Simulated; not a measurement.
# MoS2: a line through a two-coordinate scan, part 2 of 2

Aim: follow the energy of MoS2 (P-3m1, No. 164; 6 atoms in the cell) along one coordinate, lattice constant a (and b), with the other held at lattice constant c = 11.878 Å.

DFT PBE+D3(BJ), scalar-relativistic, plane waves, PAW. The steps go on from the part before.

## 12. Variant: occupations.method fermi_dirac, occupations.width 0.01, mixing.algorithm broyden, mixing.beta 0.05, ecutwfc left out

Contents of input.yaml:

```yaml
crystal:
  lattice:
    - [3.2123, 0.0, 0.0]
    - [-1.60615, 2.7819334046, 0.0]
    - [0.0, 0.0, 11.8781]
  atoms:
    - { symbol: Mo, position: [0.6666666667, 0.3333333333, 0.2501439769] }
    - { symbol: Mo, position: [0.3333333333, 0.6666666667, 0.7498560231] }
    - { symbol: S, position: [0.3333333333, 0.6666666667, 0.3795985159] }
    - { symbol: S, position: [0.6666666667, 0.3333333333, 0.8793132861] }
    - { symbol: S, position: [0.3333333333, 0.6666666667, 0.1206867139] }
    - { symbol: S, position: [0.6666666667, 0.3333333333, 0.6204014841] }
kpoints:
  mp_grid: { grid: [12, 12, 4] }
hamiltonian:
  xc: pbe
  pseudopotentials: { kind: paw, paw: { folder: soft_1 } }
  dispersion: d3bj
scf:
  occupations: { method: fermi_dirac, width: 0.01 }
  mixing: { algorithm: broyden, beta: 0.05 }
output:
  forces: true
  eigenvalues: true
  stress: true
```

Launch:

```
$ dft run input.yaml --threads 4 --pin off --max-ram 8192MiB --backend cpu --events-out ev --progress --plain --runs-dir out
```

Output (excerpt; [...] marks lines left out):

```text
Warning: RAYON_NUM_THREADS=4 ignored (pool sized by the plan → 4); use --threads N
[...]
Pseudopotentials: kind: paw
Pseudopotential: Mo, paw, valence charge 14, recommended cutoff 420 eV (normal), <dir>
Pseudopotential: S, paw, valence charge 6, recommended cutoff 420 eV (normal), <dir>
Functional definition: PBE
[...]
Crystal: 6 atoms, lattice volume = 106.148 Å³
Basis set: ecut = 420 eV, 2115 PW (Γ), exchange–correlation on 48×48×160 points (8 copies of the dense FFT grid, shifted against one another)
Bands: 32, of which v1, the nominal top of the filled ones, is band 26 counted from 1 (25 counted from 0)
Symmetry: 12 space group operations
Space group: P-3m1 (ITA 164), of the structure as read, at distance tolerance 4.7e-5 Å
k-points: 69 of 576
[...]
SCF iter   1: F=—  HF=-13529.577036 eV  |F-HF|=—  |Δ(HF+E_count)|=         —  Δρ=6.26e-2  dr2=5.16e0  ethr=3.10e-3  ⟨swp⟩=9.0  Hψ=11716  notcnv=0
[...]
SCF converged after 18 iterations
Stability not checked: this state was not tested for a lower state beside it, because the mixer in use, unlike msr1, does not test its closes by its own steps (another_mixer; see scf.mixing.algorithm and scf.lower_state_search)
Free energy (F): -13528.093265 eV
[...]
E sigma→0 (E₀):  -13528.093265 eV
Fermi energy:    11.594959 eV
[...]
--- Forces (eV/Å), atoms counted from 1 ---
  atom   1  Mo     0.00000000    -0.00000000    -0.00151863
  atom   2  Mo    -0.00000000     0.00000000     0.00151863
  atom   3  S      0.00000000    -0.00000000     0.10956423
  atom   4  S     -0.00000000     0.00000000     0.11278382
  atom   5  S     -0.00000000    -0.00000000    -0.11278382
  atom   6  S     -0.00000000     0.00000000    -0.10956423
[...]
--- Stress (GPa, compression-positive) ---
       -4.869511       0.000000      -0.000000
        0.000000      -4.869511      -0.000000
       -0.000000      -0.000000       1.643217
  P = ⅓ Tr σ = -2.6986 GPa (-26.986 kbar)
--- Band table (eV; the first three rows and the last of 69) ---
[...]
```

It took 6.2 s on 4 threads of Arm Neoverse V1, shared host; peak memory 0.5 GiB.

| run | ending | energy change | pressure (GPa) | gap (eV) | force (eV/Å) | cycles | time |
| --- | --- | --- | --- | --- | --- | --- | --- |
| step 11 | converged | 0 | -2.7 | 0.59 | 0.11 | 8 | 3.8 s |
| variant | converged | 0.0 meV/atom (σ→0) | -2.7 | 0.59 | 0.11 | 18 | 6.2 s |

The changed input (smearing and mixing) leaves the energy the same to the digits printed. Cost: 18 SCF cycles against 8, 6.2 s against 3.8 s.

## 13. The run at (3.244 Å, 11.878 Å)

Contents of input.yaml:

```yaml
crystal:
  lattice:
    - [3.2438, 0.0, 0.0]
    - [-1.6219, 2.8092132048, 0.0]
    - [0.0, 0.0, 11.8781]
  atoms:
    - { symbol: Mo, position: [0.6666666667, 0.3333333333, 0.2501439769] }
    - { symbol: Mo, position: [0.3333333333, 0.6666666667, 0.7498560231] }
    - { symbol: S, position: [0.3333333333, 0.6666666667, 0.3795985159] }
    - { symbol: S, position: [0.6666666667, 0.3333333333, 0.8793132861] }
    - { symbol: S, position: [0.3333333333, 0.6666666667, 0.1206867139] }
    - { symbol: S, position: [0.6666666667, 0.3333333333, 0.6204014841] }
basis:
  ecutwfc: 420
kpoints:
  mp_grid: { grid: [12, 12, 4] }
hamiltonian:
  xc: pbe
  pseudopotentials: { kind: paw, paw: { folder: soft_1 } }
  dispersion: d3bj
scf:
  occupations: { method: gaussian, width: 0.05 }
output:
  forces: true
  stress: true
  eigenvalues: true
```

Launch:

```
$ dft run input.yaml --threads 4 --pin off --max-ram 8192MiB --backend cpu --events-out ev --progress --plain --runs-dir out
```

Output (excerpt; [...] marks lines left out):

```text
Warning: RAYON_NUM_THREADS=4 ignored (pool sized by the plan → 4); use --threads N
[...]
[... 4 set-up lines as earlier in the session ...]
[...]
Crystal: 6 atoms, lattice volume = 108.239 Å³
Basis set: ecut = 420 eV, 2163 PW (Γ), exchange–correlation on 48×48×160 points (8 copies of the dense FFT grid, shifted against one another)
Bands: 32, of which v1, the nominal top of the filled ones, is band 26 counted from 1 (25 counted from 0)
[... 1 set-up line as earlier in the session ...]
Space group: P-3m1 (ITA 164), of the structure as read, at distance tolerance 4.8e-5 Å
k-points: 69 of 576
[...]
SCF iter   1: F=—  HF=-13529.501511 eV  |F-HF|=—  |Δ(HF+E_count)|=         —  Δρ=6.29e-2  dr2=5.39e0  ethr=3.10e-3  ⟨swp⟩=8.5  Hψ=11243  notcnv=0
[...]
SCF iter   8: F=-13528.010239 eV  HF=-13528.010238 eV  |F-HF|=9.18e-8  |Δ(HF+E_count)|=   3.47e-6  Δρ=5.45e-6  dr2=3.47e-8  ethr=1.92e-10  ⟨swp⟩=12.8  Hψ=11893  notcnv=0
[...]
SCF converged after 8 iterations
Free energy (F): -13528.010239 eV
[...]
E sigma→0 (E₀):  -13528.010239 eV
Fermi energy:    11.257294 eV
[...]
--- Forces (eV/Å), atoms counted from 1 ---
  atom   1  Mo     0.00000000     0.00000000    -0.00144726
  atom   2  Mo    -0.00000000     0.00000000     0.00144726
  atom   3  S     -0.00000000    -0.00000000    -0.07406042
  atom   4  S     -0.00000000     0.00000000    -0.07085817
  atom   5  S     -0.00000000    -0.00000000     0.07085817
  atom   6  S      0.00000000     0.00000000     0.07406042
[...]
--- Stress (GPa, compression-positive) ---
       -7.795760       0.000000      -0.000000
        0.000000      -7.795760      -0.000000
       -0.000000      -0.000000      -0.088821
  P = ⅓ Tr σ = -5.2268 GPa (-52.268 kbar)
--- Band table (eV; the first three rows and the last of 69) ---
[...]
```

It took 3.8 s on 4 threads of Arm Neoverse V1, shared host; peak memory 0.5 GiB.

On the map this point reads 26 meV/atom.

## 14. Point (3.275 Å, 11.878 Å)

input.yaml, as its differences from that of step 13:

```diff
@@ -2,4 +2,4 @@
   lattice:
-    - [3.2438, 0.0, 0.0]
-    - [-1.6219, 2.8092132048, 0.0]
+    - [3.2753, 0.0, 0.0]
+    - [-1.63765, 2.836493005, 0.0]
     - [0.0, 0.0, 11.8781]
```

Launch:

```
$ dft run input.yaml --threads 4 --pin off --max-ram 8192MiB --backend cpu --events-out ev --progress --plain --runs-dir out
```

Output (excerpt; [...] marks lines left out):

```text
[...]
SCF converged after 8 iterations
Free energy (F): -13527.889656 eV
[...]
E sigma→0 (E₀):  -13527.889656 eV
Fermi energy:    10.919555 eV
[...]
--- Forces (eV/Å), atoms counted from 1 ---
  atom   1  Mo     0.00000000    -0.00000000    -0.00142561
  atom   2  Mo    -0.00000000     0.00000000     0.00142561
  atom   3  S     -0.00000000    -0.00000000    -0.24361418
  atom   4  S      0.00000000     0.00000000    -0.24045508
  atom   5  S      0.00000000    -0.00000000     0.24045508
  atom   6  S      0.00000000     0.00000000     0.24361418
[...]
--- Stress (GPa, compression-positive) ---
      -10.446681       0.000000       0.000000
        0.000000     -10.446681       0.000000
        0.000000       0.000000      -1.631717
  P = ⅓ Tr σ = -7.5084 GPa (-75.084 kbar)
--- Band table (eV; the first three rows and the last of 69) ---
[...]
```

Run time: 3.7 s. Hardware: 4 threads of Arm Neoverse V1, shared host; peak memory 0.51 GiB.

That is 46 meV/atom from the zero.

## 15. Point (3.307 Å, 11.878 Å)

input.yaml, as its differences from that of step 14:

```diff
@@ -2,4 +2,4 @@
   lattice:
-    - [3.2753, 0.0, 0.0]
-    - [-1.63765, 2.836493005, 0.0]
+    - [3.3068, 0.0, 0.0]
+    - [-1.6534, 2.8637728052, 0.0]
     - [0.0, 0.0, 11.8781]
@@ -26 +26,5 @@
   eigenvalues: true
+  write_density: true
+  write_potential: true
+  elf: true
+  volumetric_format: npy
```

Launch:

```
$ dft run input.yaml --threads 4 --pin off --max-ram 8192MiB --backend cpu --events-out ev --progress --plain --runs-dir out
```

Output (excerpt; [...] marks lines left out):

```text
[...]
SCF converged after 8 iterations
Free energy (F): -13527.734349 eV
[...]
E sigma→0 (E₀):  -13527.734349 eV
Entropy (-TS):   -0.000000 eV (-0.000 meV/atom)
Fermi energy:    10.589494 eV
[...]
--- Forces (eV/Å), atoms counted from 1 ---
  atom   1  Mo    -0.00000000     0.00000000    -0.00140763
  atom   2  Mo     0.00000000     0.00000000     0.00140763
  atom   3  S      0.00000000     0.00000000    -0.39985662
  atom   4  S      0.00000000     0.00000000    -0.39674490
  atom   5  S      0.00000000    -0.00000000     0.39674490
  atom   6  S     -0.00000000    -0.00000000     0.39985662
[...]
--- Stress (GPa, compression-positive) ---
      -12.843094       0.000000       0.000000
        0.000000     -12.843094       0.000000
        0.000000      -0.000000      -3.002004
  P = ⅓ Tr σ = -9.5627 GPa (-95.627 kbar)
--- Band table (eV; the first three rows and the last of 69) ---
[...]
```

It took 4.8 s on 4 threads of Arm Neoverse V1, shared host; peak memory 0.51 GiB.

Density in a lattice plane of the grid's cell (edges 3.31 and 11.88 Å, at 0.333 of the third edge), which holds Mo and S.

Ten even steps from ' ' (0.04 e/Å³) to '@' (7.01 e/Å³):
```
        ..  
      ..  ..
      ......
            
  ..        
            
      ......
      ..  ..
        ..  
            
            
            
            
      ::++::
      **@@**
      ::++::
            
            
            
            
```
Columns run along the first of these edges and rows up along the second, over one cell in 6 and 20 even steps from the bottom left corner. Atoms in the plane (fractional): Mo at (0.67, 0.25), S at (0.67, 0.88), S at (0.67, 0.62).

ELF in the same plane.

Ten even steps from '0' (0.02) to '9' (0.94):
```
404999
716717
616717
212676
132111
212666
616718
716707
404999
000141
464000
776212
676212
242474
122737
242474
676212
776212
464000
000141
```
Columns run along the first of these edges and rows up along the second, over one cell in 6 and 20 even steps from the bottom left corner. Atoms in the plane (fractional): Mo at (0.67, 0.25), S at (0.67, 0.88), S at (0.67, 0.62).

Both are smooth fields of the valence electrons: close to the nuclei they are not physical.

Outside the cores ELF peaks at 0.94 beside S, off the lines to its neighbours, 0.9 Å from S; 0.87 on the S–Mo line, 0.9 Å from S.

On the map this point reads 72 meV/atom.

## 16. Results

This closing draws on all 2 parts.

| lattice constant a (and b) (Å) | step | energy (meV/atom) | slope (meV/atom per Å) | pressure (GPa) | band gap on the k-mesh (eV) | largest force on an atom (eV/Å) |
| --- | --- | --- | --- | --- | --- | --- |
| 2.992 | 3 | 137 | −1632 | 23.9 | 0.80 | 1.86 |
| 3.023 | 4 | 91 | −1286 | 19.0 | 0.77 | 1.55 |
| 3.055 | 5 | 56 | −964 | 14.4 | 0.75 | 1.27 |
| 3.086 | 6 | 30 | −665 | 10.3 | 0.73 | 1.00 |
| 3.118 | 7 | 14 | −386 | 6.6 | 0.71 | 0.76 |
| 3.149 | 8 | 5 | −128 | 3.2 | 0.70 | 0.53 |
| 3.181 | 10 | 5 | 112 | 0.1 | 0.70 | 0.31 |
| 3.212 | 11 | 12 | 335 | −2.7 | 0.59 | 0.11 |
| 3.244 | 13 | 26 | 541 | −5.2 | 0.48 | 0.07 |
| 3.275 | 14 | 46 | 732 | −7.5 | 0.39 | 0.24 |
| 3.307 | 15 | 72 | 909 | −9.6 | 0.31 | 0.40 |

Energies count from the relaxed crystal. Slopes come from the forces (and the stress, where the cell changes), not from differences of energies.

| run | outcome |
| --- | --- |
| step 9, run with pseudopotentials.kind nc, ecutwfc left out, folder left out (against step 8) | converged |
| step 12, run with occupations.method fermi_dirac, occupations.width 0.01, mixing.algorithm broyden, mixing.beta 0.05, ecutwfc left out (against step 11) | 0.0 meV/atom |

**Reading.** The lowest point of the line is at 3.181 Å, 5 meV/atom from the zero. Energies and slopes round the minimum, fitted together, put the minimum at 3.1659 Å, with a curvature of about 7600 meV/atom per Å². The highest point computed, at 2.992 Å, lies 132 meV/atom above the lowest. This is one cut through a surface in two coordinates; the map's lowest point lies off it. 

The gaps are Kohn-Sham values of a semilocal functional, not quasiparticle or optical gaps. Such gaps usually fall short of the measured ones.
